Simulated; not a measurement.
# GeOF (quartet): PBE, revPBE, r2SCAN, PBE0, B3LYP over vertical spin and charge gaps and displaced geometries, cc-pVDZ, part 2 of 3

Gaussian basis; cc-pVDZ, all electrons in the functionals.

### Step 15. r2SCAN, charge 1, quintet

in.yaml reads:

```yaml
crystal:
  periodic: [false, false, false]
  atoms:
    - {symbol: F, position_ang: [0.000000, -0.645985, 1.436381]}
    - {symbol: Ge, position_ang: [0.000000, 0.314554, -0.019243]}
    - {symbol: O, position_ang: [0.000000, -0.661055, -1.618255]}
basis:
  gaussian: {orbitals: cc-pVDZ}
total_charge: 1
magnetization: {spin_polarized: true, initial_magnetization: 4}
hamiltonian: {xc: {name: r2SCAN}}
output: {forces: true}
```

On the command line:

```
$ dft run in.yaml --threads 1 --pin off --events-out ev --progress --plain --max-ram 2393MiB
```

What it wrote:

```text
Functional definition: r2SCAN
  name "r2SCAN"
  cite "Furness, Kaplan, Ning, Perdew & Sun, J. Phys. Chem. Lett. 11, 8208 (2020) doi:10.1021/acs.jpclett.0c02405"
  cite "Furness, Kaplan, Ning, Perdew & Sun, J. Phys. Chem. Lett. 11, 9248 (2020) doi:10.1021/acs.jpclett.0c03077"
  parent r2scan
  parameter k0 = 0.174
  parameter k1 = 0.065
  parameter a1 = 4.9479
  exchange = r2scan_x(k0 = k0, k1 = k1, a1 = a1)
  correlation = r2scan_c
646 factors; their error is unknown
mean field evaluation 1: about -61252.5673 eV, gradient 5.3e1 eV
mean field evaluation 2: about -61048.8528 eV, gradient 1.7e2 eV
mean field evaluation 4: about -61208.2082 eV, gradient 9.2e1 eV
mean field evaluation 8: about -61262.7165 eV, gradient 1.0e0 eV
mean field evaluation 16: about -61262.7023 eV, gradient 8.3e-4 eV
mean field evaluation 32: about -61262.6532 eV, gradient 1.4e0 eV
mean field evaluation 64: about -61261.3009 eV, gradient 1.8e0 eV
mean field evaluation 96: about -61260.6350 eV, gradient 9.1e0 eV
mean field -61262.70233710 eV, -2251.3627855375 hartree, gradient 1.5e-5 eV, S^2 6.010304; 12 other end points of the search recorded, 0 dependent functions left out
the calculation of the forces begins
reference -61262.70234670 eV, -2251.3627858900 hartree; 26, 22 occupied and 29, 33 virtual orbitals, 646 factors
Total energy: -61262.70234670 eV, -2251.3627858900 hartree
Atom 0 at     0.000000    -0.645985     1.436381 Å, force     0.000000    -0.505884     0.137016 eV/Å
Atom 1 at     0.000000     0.314554    -0.019243 Å, force    -0.000000     2.813034     3.024490 eV/Å
Atom 2 at     0.000000    -0.661055    -1.618255 Å, force     0.000000    -2.307150    -3.161507 eV/Å
Dipole moment:     0.000000     0.124831    -0.682167 e Å
```

It took 23 s on 1 thread of Arm Neoverse V2, shared host.

From the report: ⟨S²⟩ of the determinant 6.010 (pure quintet: 6.00).

From charge 0, quartet: +285.2 kcal/mol.

### Step 16. r2SCAN, displaced geometry v1

in.yaml reads:

```yaml
crystal:
  periodic: [false, false, false]
  atoms:
    - {symbol: F, position_ang: [-0.006443, -0.641508, 1.451899]}
    - {symbol: Ge, position_ang: [-0.007276, 0.302889, -0.014878]}
    - {symbol: O, position_ang: [0.040688, -0.613410, -1.656503]}
basis:
  gaussian: {orbitals: cc-pVDZ}
magnetization: {spin_polarized: true, initial_magnetization: 3}
hamiltonian: {xc: {name: r2SCAN}}
```

The command is unchanged.

What it wrote, cut to the lines that bear on the results:

```text
Functional definition: r2SCAN
  name "r2SCAN"
  cite "Furness, Kaplan, Ning, Perdew & Sun, J. Phys. Chem. Lett. 11, 8208 (2020) doi:10.1021/acs.jpclett.0c02405"
  cite "Furness, Kaplan, Ning, Perdew & Sun, J. Phys. Chem. Lett. 11, 9248 (2020) doi:10.1021/acs.jpclett.0c03077"
  parent r2scan
[...]
646 factors; their error is unknown
[...]
mean field -61275.07190060 eV, -2251.8173586117 hartree, gradient 1.8e-6 eV, S^2 3.760033; 2 other end points of the search recorded, 0 dependent functions left out
reference -61275.07190981 eV, -2251.8173589499 hartree; 26, 23 occupied and 29, 32 virtual orbitals, 646 factors
Total energy: -61275.07190981 eV, -2251.8173589499 hartree
```

Run time: 15 s. Hardware: 1 thread of Arm Neoverse V2, shared host.

From the report: ⟨S²⟩ of the determinant 3.760 (pure quartet: 3.75).

From charge 0, quartet: -0.1 kcal/mol.

### Step 17. r2SCAN, displaced geometry v2

in.yaml reads:

```yaml
crystal:
  periodic: [false, false, false]
  atoms:
    - {symbol: F, position_ang: [0.124384, -0.648062, 1.428049]}
    - {symbol: Ge, position_ang: [-0.040490, 0.320851, -0.015981]}
    - {symbol: O, position_ang: [0.036131, -0.687182, -1.623173]}
basis:
  gaussian: {orbitals: cc-pVDZ}
magnetization: {spin_polarized: true, initial_magnetization: 3}
hamiltonian: {xc: {name: r2SCAN}}
```

Same command.

What it wrote, cut to the lines that bear on the results:

```text
Functional definition: r2SCAN
  name "r2SCAN"
  cite "Furness, Kaplan, Ning, Perdew & Sun, J. Phys. Chem. Lett. 11, 8208 (2020) doi:10.1021/acs.jpclett.0c02405"
  cite "Furness, Kaplan, Ning, Perdew & Sun, J. Phys. Chem. Lett. 11, 9248 (2020) doi:10.1021/acs.jpclett.0c03077"
  parent r2scan
[...]
646 factors; their error is unknown
[...]
mean field -61275.07782866 eV, -2251.8175764638 hartree, gradient 5.1e-6 eV, S^2 3.760610; 2 other end points of the search recorded, 0 dependent functions left out
reference -61275.07783785 eV, -2251.8175768015 hartree; 26, 23 occupied and 29, 32 virtual orbitals, 646 factors
Total energy: -61275.07783785 eV, -2251.8175768015 hartree
```

It took 15 s on 1 thread of Arm Neoverse V2, shared host.

From the report: ⟨S²⟩ of the determinant 3.761 (pure quartet: 3.75).

From charge 0, quartet: -0.2 kcal/mol.

### Step 18. PBE0, charge 0, quartet

in.yaml reads:

```yaml
crystal:
  periodic: [false, false, false]
  atoms:
    - {symbol: F, position_ang: [0.000000, -0.645985, 1.436381]}
    - {symbol: Ge, position_ang: [0.000000, 0.314554, -0.019243]}
    - {symbol: O, position_ang: [0.000000, -0.661055, -1.618255]}
basis:
  gaussian: {orbitals: cc-pVDZ}
magnetization: {spin_polarized: true, initial_magnetization: 3}
hamiltonian: {xc: {name: PBE0}}
output: {forces: true, orbitals: {seedname: orbitals}}
```

Launched as before.

What it wrote:

```text
Functional definition: PBE0
  name "PBE0"
  cite "Adamo & Barone, J. Chem. Phys. 110, 6158 (1999) doi:10.1063/1.478522"
  cite "Perdew, Burke & Ernzerhof, Phys. Rev. Lett. 77, 3865 (1996) doi:10.1103/PhysRevLett.77.3865"
  parent pbe
  parameter a = 0.25
  parameter kappa = 0.804
  parameter beta = 0.06672455060314922
  exchange = (1 - a)*pbe_x(kappa = kappa, mu = beta*pi^2/3) + a*exact_x
  correlation = pbe_c(beta = beta)
589 factors; integrals over basis functions are off by at most 6.3e-4 eV
mean field evaluation 1: about -61263.3596 eV, gradient 2.3e1 eV
mean field evaluation 2: about -61258.9624 eV, gradient 4.2e1 eV
mean field evaluation 4: about -61265.2786 eV, gradient 3.1e0 eV
mean field evaluation 8: about -61265.3599 eV, gradient 1.3e-1 eV
mean field evaluation 16: about -61265.3601 eV, gradient 1.0e-4 eV
mean field evaluation 32: about -61265.4847 eV, gradient 8.9e-4 eV
mean field -61265.48470207 eV, -2251.4650355642 hartree, gradient 1.1e-7 eV, S^2 3.759443; 2 other end points of the search recorded, 0 dependent functions left out
the calculation of the forces begins
reference -61265.48472285 eV, -2251.4650363276 hartree; 26, 23 occupied and 29, 32 virtual orbitals, 589 factors
Total energy: -61265.48472285 eV, -2251.4650363276 hartree
Atom 0 at     0.000000    -0.645985     1.436381 Å, force     0.000000    -0.338995     0.551880 eV/Å
Atom 1 at     0.000000     0.314554    -0.019243 Å, force    -0.000000     0.586997    -0.107837 eV/Å
Atom 2 at     0.000000    -0.661055    -1.618255 Å, force     0.000000    -0.248003    -0.444043 eV/Å
Dipole moment:     0.000000     0.313981    -0.114436 e Å
```

Wall time 7.5 s (1 thread of Arm Neoverse V2, shared host).

From the report: ⟨S²⟩ of the determinant 3.759 (pure quartet: 3.75).

### Step 19. PBE0, charge 0, doublet

in.yaml: that of step 18 with these lines changed.

```diff
@@ -8,3 +8,3 @@
   gaussian: {orbitals: cc-pVDZ}
-magnetization: {spin_polarized: true, initial_magnetization: 3}
+magnetization: {spin_polarized: true, initial_magnetization: 1}
 hamiltonian: {xc: {name: PBE0}}
```

The command is unchanged.

What it wrote:

```text
Functional definition: PBE0
  name "PBE0"
  cite "Adamo & Barone, J. Chem. Phys. 110, 6158 (1999) doi:10.1063/1.478522"
  cite "Perdew, Burke & Ernzerhof, Phys. Rev. Lett. 77, 3865 (1996) doi:10.1103/PhysRevLett.77.3865"
  parent pbe
  parameter a = 0.25
  parameter kappa = 0.804
  parameter beta = 0.06672455060314922
  exchange = (1 - a)*pbe_x(kappa = kappa, mu = beta*pi^2/3) + a*exact_x
  correlation = pbe_c(beta = beta)
589 factors; integrals over basis functions are off by at most 6.3e-4 eV
mean field evaluation 1: about -61257.7929 eV, gradient 4.7e1 eV
mean field evaluation 2: about -61125.8093 eV, gradient 1.3e2 eV
mean field evaluation 4: about -61267.4683 eV, gradient 1.2e1 eV
mean field evaluation 8: about -61268.4467 eV, gradient 1.0e0 eV
mean field evaluation 16: about -61268.5158 eV, gradient 5.0e-3 eV
mean field evaluation 32: about -61268.5076 eV, gradient 8.5e-1 eV
mean field -61268.51579046 eV, -2251.5764260077 hartree, gradient 1.6e-5 eV, S^2 0.760237; 3 other end points of the search recorded, 0 dependent functions left out
the calculation of the forces begins
reference -61268.51580803 eV, -2251.5764266535 hartree; 25, 24 occupied and 30, 31 virtual orbitals, 589 factors
Total energy: -61268.51580803 eV, -2251.5764266535 hartree
Atom 0 at     0.000000    -0.645985     1.436381 Å, force     0.000000    -0.637064     0.191457 eV/Å
Atom 1 at     0.000000     0.314554    -0.019243 Å, force    -0.000000    -0.094340    -2.152226 eV/Å
Atom 2 at     0.000000    -0.661055    -1.618255 Å, force     0.000000     0.731404     1.960769 eV/Å
Dipole moment:     0.000000     0.326543     0.142874 e Å
```

It took 3.8 s on 1 thread of Arm Neoverse V2, shared host.

From the report: ⟨S²⟩ of the determinant 0.760 (pure doublet: 0.75).

From charge 0, quartet: -69.9 kcal/mol.

### Step 20. PBE0, charge 0, sextet

in.yaml: that of step 19 with these lines changed.

```diff
@@ -8,3 +8,3 @@
   gaussian: {orbitals: cc-pVDZ}
-magnetization: {spin_polarized: true, initial_magnetization: 1}
+magnetization: {spin_polarized: true, initial_magnetization: 5}
 hamiltonian: {xc: {name: PBE0}}
```

The command is unchanged.

What it wrote:

```text
Functional definition: PBE0
  name "PBE0"
  cite "Adamo & Barone, J. Chem. Phys. 110, 6158 (1999) doi:10.1063/1.478522"
  cite "Perdew, Burke & Ernzerhof, Phys. Rev. Lett. 77, 3865 (1996) doi:10.1103/PhysRevLett.77.3865"
  parent pbe
  parameter a = 0.25
  parameter kappa = 0.804
  parameter beta = 0.06672455060314922
  exchange = (1 - a)*pbe_x(kappa = kappa, mu = beta*pi^2/3) + a*exact_x
  correlation = pbe_c(beta = beta)
589 factors; integrals over basis functions are off by at most 6.3e-4 eV
mean field evaluation 1: about -61255.6125 eV, gradient 2.3e1 eV
mean field evaluation 2: about -61179.2039 eV, gradient 1.2e2 eV
mean field evaluation 4: about -61258.2895 eV, gradient 2.6e0 eV
mean field evaluation 8: about -61258.4056 eV, gradient 4.9e-1 eV
mean field evaluation 16: about -61258.4090 eV, gradient 6.8e-3 eV
mean field evaluation 32: about -61258.2456 eV, gradient 1.5e0 eV
mean field -61258.40898589 eV, -2251.2050077906 hartree, gradient 5.6e-5 eV, S^2 8.756351; 6 other end points of the search recorded, 0 dependent functions left out
the calculation of the forces begins
reference -61258.40900817 eV, -2251.2050086093 hartree; 27, 22 occupied and 28, 33 virtual orbitals, 589 factors
Total energy: -61258.40900817 eV, -2251.2050086093 hartree
Atom 0 at     0.000000    -0.645985     1.436381 Å, force    -0.000000    -0.216740     2.650947 eV/Å
Atom 1 at     0.000000     0.314554    -0.019243 Å, force     0.000000     3.233680     4.580405 eV/Å
Atom 2 at     0.000000    -0.661055    -1.618255 Å, force     0.000000    -3.016940    -7.231351 eV/Å
Dipole moment:     0.000000     0.074758    -0.769376 e Å
```

Run time: 3.6 s. Hardware: 1 thread of Arm Neoverse V2, shared host.

From the report: ⟨S²⟩ of the determinant 8.756 (pure sextet: 8.75).

From charge 0, quartet: +163.2 kcal/mol.

### Step 21. PBE0, charge 1, triplet

in.yaml: that of step 20 with these lines changed.

```diff
@@ -8,3 +8,4 @@
   gaussian: {orbitals: cc-pVDZ}
-magnetization: {spin_polarized: true, initial_magnetization: 5}
+total_charge: 1
+magnetization: {spin_polarized: true, initial_magnetization: 2}
 hamiltonian: {xc: {name: PBE0}}
```

Same command.

What it wrote:

```text
Functional definition: PBE0
  name "PBE0"
  cite "Adamo & Barone, J. Chem. Phys. 110, 6158 (1999) doi:10.1063/1.478522"
  cite "Perdew, Burke & Ernzerhof, Phys. Rev. Lett. 77, 3865 (1996) doi:10.1103/PhysRevLett.77.3865"
  parent pbe
  parameter a = 0.25
  parameter kappa = 0.804
  parameter beta = 0.06672455060314922
  exchange = (1 - a)*pbe_x(kappa = kappa, mu = beta*pi^2/3) + a*exact_x
  correlation = pbe_c(beta = beta)
588 factors; integrals over basis functions are off by at most 6.3e-4 eV
mean field evaluation 1: about -61243.8351 eV, gradient 6.0e1 eV
mean field evaluation 2: about -61138.4065 eV, gradient 1.6e2 eV
mean field evaluation 4: about -61255.5798 eV, gradient 2.3e1 eV
mean field evaluation 8: about -61257.8512 eV, gradient 2.9e-1 eV
mean field evaluation 16: about -61257.8520 eV, gradient 2.0e-4 eV
mean field evaluation 32: about -61257.8379 eV, gradient 1.5e0 eV
mean field -61257.85204913 eV, -2251.1845407421 hartree, gradient 9.4e-8 eV, S^2 2.017436; 2 other end points of the search recorded, 0 dependent functions left out
the calculation of the forces begins
reference -61257.85206715 eV, -2251.1845414045 hartree; 25, 23 occupied and 30, 32 virtual orbitals, 588 factors
Total energy: -61257.85206715 eV, -2251.1845414045 hartree
Atom 0 at     0.000000    -0.645985     1.436381 Å, force     0.000000     0.513243    -0.949507 eV/Å
Atom 1 at     0.000000     0.314554    -0.019243 Å, force    -0.000000    -0.586200     0.660857 eV/Å
Atom 2 at     0.000000    -0.661055    -1.618255 Å, force     0.000000     0.072957     0.288649 eV/Å
Dipole moment:     0.000000     0.503061    -0.237647 e Å
```

Wall time 5.5 s (1 thread of Arm Neoverse V2, shared host).

From the report: ⟨S²⟩ of the determinant 2.017 (pure triplet: 2.00).

From charge 0, quartet: +176.0 kcal/mol.

### Step 22. PBE0, charge 1, quintet

in.yaml: that of step 21 with these lines changed.

```diff
@@ -9,3 +9,3 @@
 total_charge: 1
-magnetization: {spin_polarized: true, initial_magnetization: 2}
+magnetization: {spin_polarized: true, initial_magnetization: 4}
 hamiltonian: {xc: {name: PBE0}}
```

Launched as before.

What it wrote:

```text
Functional definition: PBE0
  name "PBE0"
  cite "Adamo & Barone, J. Chem. Phys. 110, 6158 (1999) doi:10.1063/1.478522"
  cite "Perdew, Burke & Ernzerhof, Phys. Rev. Lett. 77, 3865 (1996) doi:10.1103/PhysRevLett.77.3865"
  parent pbe
  parameter a = 0.25
  parameter kappa = 0.804
  parameter beta = 0.06672455060314922
  exchange = (1 - a)*pbe_x(kappa = kappa, mu = beta*pi^2/3) + a*exact_x
  correlation = pbe_c(beta = beta)
588 factors; integrals over basis functions are off by at most 6.3e-4 eV
mean field evaluation 1: about -61244.0496 eV, gradient 5.0e1 eV
mean field evaluation 2: about -61081.4667 eV, gradient 1.7e2 eV
mean field evaluation 4: about -61251.9864 eV, gradient 1.5e1 eV
mean field evaluation 8: about -61253.1174 eV, gradient 7.6e-1 eV
mean field evaluation 16: about -61253.1213 eV, gradient 1.3e-3 eV
mean field -61253.12129593 eV, -2251.0106887688 hartree, gradient 8.2e-5 eV, S^2 6.007753; 3 other end points of the search recorded, 0 dependent functions left out
the calculation of the forces begins
reference -61253.12131723 eV, -2251.0106895512 hartree; 26, 22 occupied and 29, 33 virtual orbitals, 588 factors
Total energy: -61253.12131723 eV, -2251.0106895512 hartree
Atom 0 at     0.000000    -0.645985     1.436381 Å, force     0.000000    -0.165557    -0.283857 eV/Å
Atom 1 at     0.000000     0.314554    -0.019243 Å, force    -0.000000     2.777000     4.037514 eV/Å
Atom 2 at     0.000000    -0.661055    -1.618255 Å, force     0.000000    -2.611444    -3.753657 eV/Å
Dipole moment:     0.000000     0.133004    -0.806126 e Å
```

It took 3 s on 1 thread of Arm Neoverse V2, shared host.

From the report: ⟨S²⟩ of the determinant 6.008 (pure quintet: 6.00).

From charge 0, quartet: +285.1 kcal/mol.

### Step 23. PBE0, displaced geometry v1

in.yaml reads:

```yaml
crystal:
  periodic: [false, false, false]
  atoms:
    - {symbol: F, position_ang: [-0.006443, -0.641508, 1.451899]}
    - {symbol: Ge, position_ang: [-0.007276, 0.302889, -0.014878]}
    - {symbol: O, position_ang: [0.040688, -0.613410, -1.656503]}
basis:
  gaussian: {orbitals: cc-pVDZ}
magnetization: {spin_polarized: true, initial_magnetization: 3}
hamiltonian: {xc: {name: PBE0}}
output: {orbitals: {seedname: orbitals}}
```

Launched as before.

What it wrote, cut to the lines that bear on the results:

```text
Functional definition: PBE0
  name "PBE0"
  cite "Adamo & Barone, J. Chem. Phys. 110, 6158 (1999) doi:10.1063/1.478522"
  cite "Perdew, Burke & Ernzerhof, Phys. Rev. Lett. 77, 3865 (1996) doi:10.1103/PhysRevLett.77.3865"
  parent pbe
[...]
589 factors; integrals over basis functions are off by at most 6.2e-4 eV
[...]
mean field -61265.48736013 eV, -2251.4651332460 hartree, gradient 4.3e-6 eV, S^2 3.759598; 2 other end points of the search recorded, 0 dependent functions left out
reference -61265.48738094 eV, -2251.4651340108 hartree; 26, 23 occupied and 29, 32 virtual orbitals, 589 factors
Total energy: -61265.48738094 eV, -2251.4651340108 hartree
```

Run time: 7 s. Hardware: 1 thread of Arm Neoverse V2, shared host.

From the report: ⟨S²⟩ of the determinant 3.760 (pure quartet: 3.75).

From charge 0, quartet: -0.1 kcal/mol.

### Step 24. PBE0, displaced geometry v2

in.yaml reads:

```yaml
crystal:
  periodic: [false, false, false]
  atoms:
    - {symbol: F, position_ang: [0.124384, -0.648062, 1.428049]}
    - {symbol: Ge, position_ang: [-0.040490, 0.320851, -0.015981]}
    - {symbol: O, position_ang: [0.036131, -0.687182, -1.623173]}
basis:
  gaussian: {orbitals: cc-pVDZ}
magnetization: {spin_polarized: true, initial_magnetization: 3}
hamiltonian: {xc: {name: PBE0}}
output: {orbitals: {seedname: orbitals}}
```

Same command.

What it wrote, cut to the lines that bear on the results:

```text
Functional definition: PBE0
  name "PBE0"
  cite "Adamo & Barone, J. Chem. Phys. 110, 6158 (1999) doi:10.1063/1.478522"
  cite "Perdew, Burke & Ernzerhof, Phys. Rev. Lett. 77, 3865 (1996) doi:10.1103/PhysRevLett.77.3865"
  parent pbe
[...]
589 factors; integrals over basis functions are off by at most 6.3e-4 eV
[...]
mean field -61265.49282158 eV, -2251.4653339504 hartree, gradient 2.0e-6 eV, S^2 3.760398; 2 other end points of the search recorded, 0 dependent functions left out
reference -61265.49284238 eV, -2251.4653347149 hartree; 26, 23 occupied and 29, 32 virtual orbitals, 589 factors
Total energy: -61265.49284238 eV, -2251.4653347149 hartree
```

Run time: 6 s. Hardware: 1 thread of Arm Neoverse V2, shared host.

From the report: ⟨S²⟩ of the determinant 3.760 (pure quartet: 3.75).

From charge 0, quartet: -0.2 kcal/mol.

### Step 25. B3LYP, charge 0, quartet

in.yaml reads:

```yaml
crystal:
  periodic: [false, false, false]
  atoms:
    - {symbol: F, position_ang: [0.000000, -0.645985, 1.436381]}
    - {symbol: Ge, position_ang: [0.000000, 0.314554, -0.019243]}
    - {symbol: O, position_ang: [0.000000, -0.661055, -1.618255]}
basis:
  gaussian: {orbitals: cc-pVDZ}
magnetization: {spin_polarized: true, initial_magnetization: 3}
hamiltonian: {xc: {name: B3LYP}}
```

Same command.

What it wrote, cut to the lines that bear on the results:

```text
Functional definition: B3LYP
  name "B3LYP"
  cite "Stephens, Devlin, Chabalowski & Frisch, J. Phys. Chem. 98, 11623 (1994) doi:10.1021/j100096a001"
  cite "Becke, Phys. Rev. A 38, 3098 (1988) doi:10.1103/PhysRevA.38.3098"
  cite "Lee, Yang & Parr, Phys. Rev. B 37, 785 (1988) doi:10.1103/PhysRevB.37.785"
  cite "Vosko, Wilk & Nusair, Can. J. Phys. 58, 1200 (1980) doi:10.1139/p80-159"
[...]
589 factors; integrals over basis functions are off by at most 6.3e-4 eV
[...]
mean field -61278.43811422 eV, -2251.9410646805 hartree, gradient 9.7e-7 eV, S^2 3.758425; 2 other end points of the search recorded, 0 dependent functions left out
reference -61278.43828345 eV, -2251.9410708997 hartree; 26, 23 occupied and 29, 32 virtual orbitals, 589 factors
Total energy: -61278.43828345 eV, -2251.9410708997 hartree
```

It took 7 s on 1 thread of Arm Neoverse V2, shared host.

From the report: ⟨S²⟩ of the determinant 3.758 (pure quartet: 3.75).

### Step 26. B3LYP, charge 0, doublet

in.yaml: that of step 25 with these lines changed.

```diff
@@ -8,3 +8,3 @@
   gaussian: {orbitals: cc-pVDZ}
-magnetization: {spin_polarized: true, initial_magnetization: 3}
+magnetization: {spin_polarized: true, initial_magnetization: 1}
 hamiltonian: {xc: {name: B3LYP}}
```

The command is unchanged.

What it wrote, cut to the lines that bear on the results:

```text
Functional definition: B3LYP
  name "B3LYP"
  cite "Stephens, Devlin, Chabalowski & Frisch, J. Phys. Chem. 98, 11623 (1994) doi:10.1021/j100096a001"
  cite "Becke, Phys. Rev. A 38, 3098 (1988) doi:10.1103/PhysRevA.38.3098"
  cite "Lee, Yang & Parr, Phys. Rev. B 37, 785 (1988) doi:10.1103/PhysRevB.37.785"
  cite "Vosko, Wilk & Nusair, Can. J. Phys. 58, 1200 (1980) doi:10.1139/p80-159"
[...]
589 factors; integrals over basis functions are off by at most 6.3e-4 eV
[...]
mean field -61281.69643299 eV, -2252.0608056865 hartree, gradient 5.1e-6 eV, S^2 0.759206; 3 other end points of the search recorded, 0 dependent functions left out
reference -61281.69659363 eV, -2252.0608115901 hartree; 25, 24 occupied and 30, 31 virtual orbitals, 589 factors
Total energy: -61281.69659363 eV, -2252.0608115901 hartree
```

Run time: 2.9 s. Hardware: 1 thread of Arm Neoverse V2, shared host.

From the report: ⟨S²⟩ of the determinant 0.759 (pure doublet: 0.75).

From charge 0, quartet: -75.1 kcal/mol.

### Step 27. B3LYP, charge 0, sextet

in.yaml: that of step 26 with these lines changed.

```diff
@@ -8,3 +8,3 @@
   gaussian: {orbitals: cc-pVDZ}
-magnetization: {spin_polarized: true, initial_magnetization: 1}
+magnetization: {spin_polarized: true, initial_magnetization: 5}
 hamiltonian: {xc: {name: B3LYP}}
```

The command is unchanged.

What it wrote, cut to the lines that bear on the results:

```text
Functional definition: B3LYP
  name "B3LYP"
  cite "Stephens, Devlin, Chabalowski & Frisch, J. Phys. Chem. 98, 11623 (1994) doi:10.1021/j100096a001"
  cite "Becke, Phys. Rev. A 38, 3098 (1988) doi:10.1103/PhysRevA.38.3098"
  cite "Lee, Yang & Parr, Phys. Rev. B 37, 785 (1988) doi:10.1103/PhysRevB.37.785"
  cite "Vosko, Wilk & Nusair, Can. J. Phys. 58, 1200 (1980) doi:10.1139/p80-159"
[...]
589 factors; integrals over basis functions are off by at most 6.3e-4 eV
[...]
mean field -61271.11180442 eV, -2251.6718277611 hartree, gradient 2.4e-5 eV, S^2 8.756656; 4 other end points of the search recorded, 0 dependent functions left out
reference -61271.11197637 eV, -2251.6718340802 hartree; 27, 22 occupied and 28, 33 virtual orbitals, 589 factors
Total energy: -61271.11197637 eV, -2251.6718340802 hartree
```

It took 3 s on 1 thread of Arm Neoverse V2, shared host.

From the report: ⟨S²⟩ of the determinant 8.757 (pure sextet: 8.75).

From charge 0, quartet: +168.9 kcal/mol.

[end of part 2 of 3]
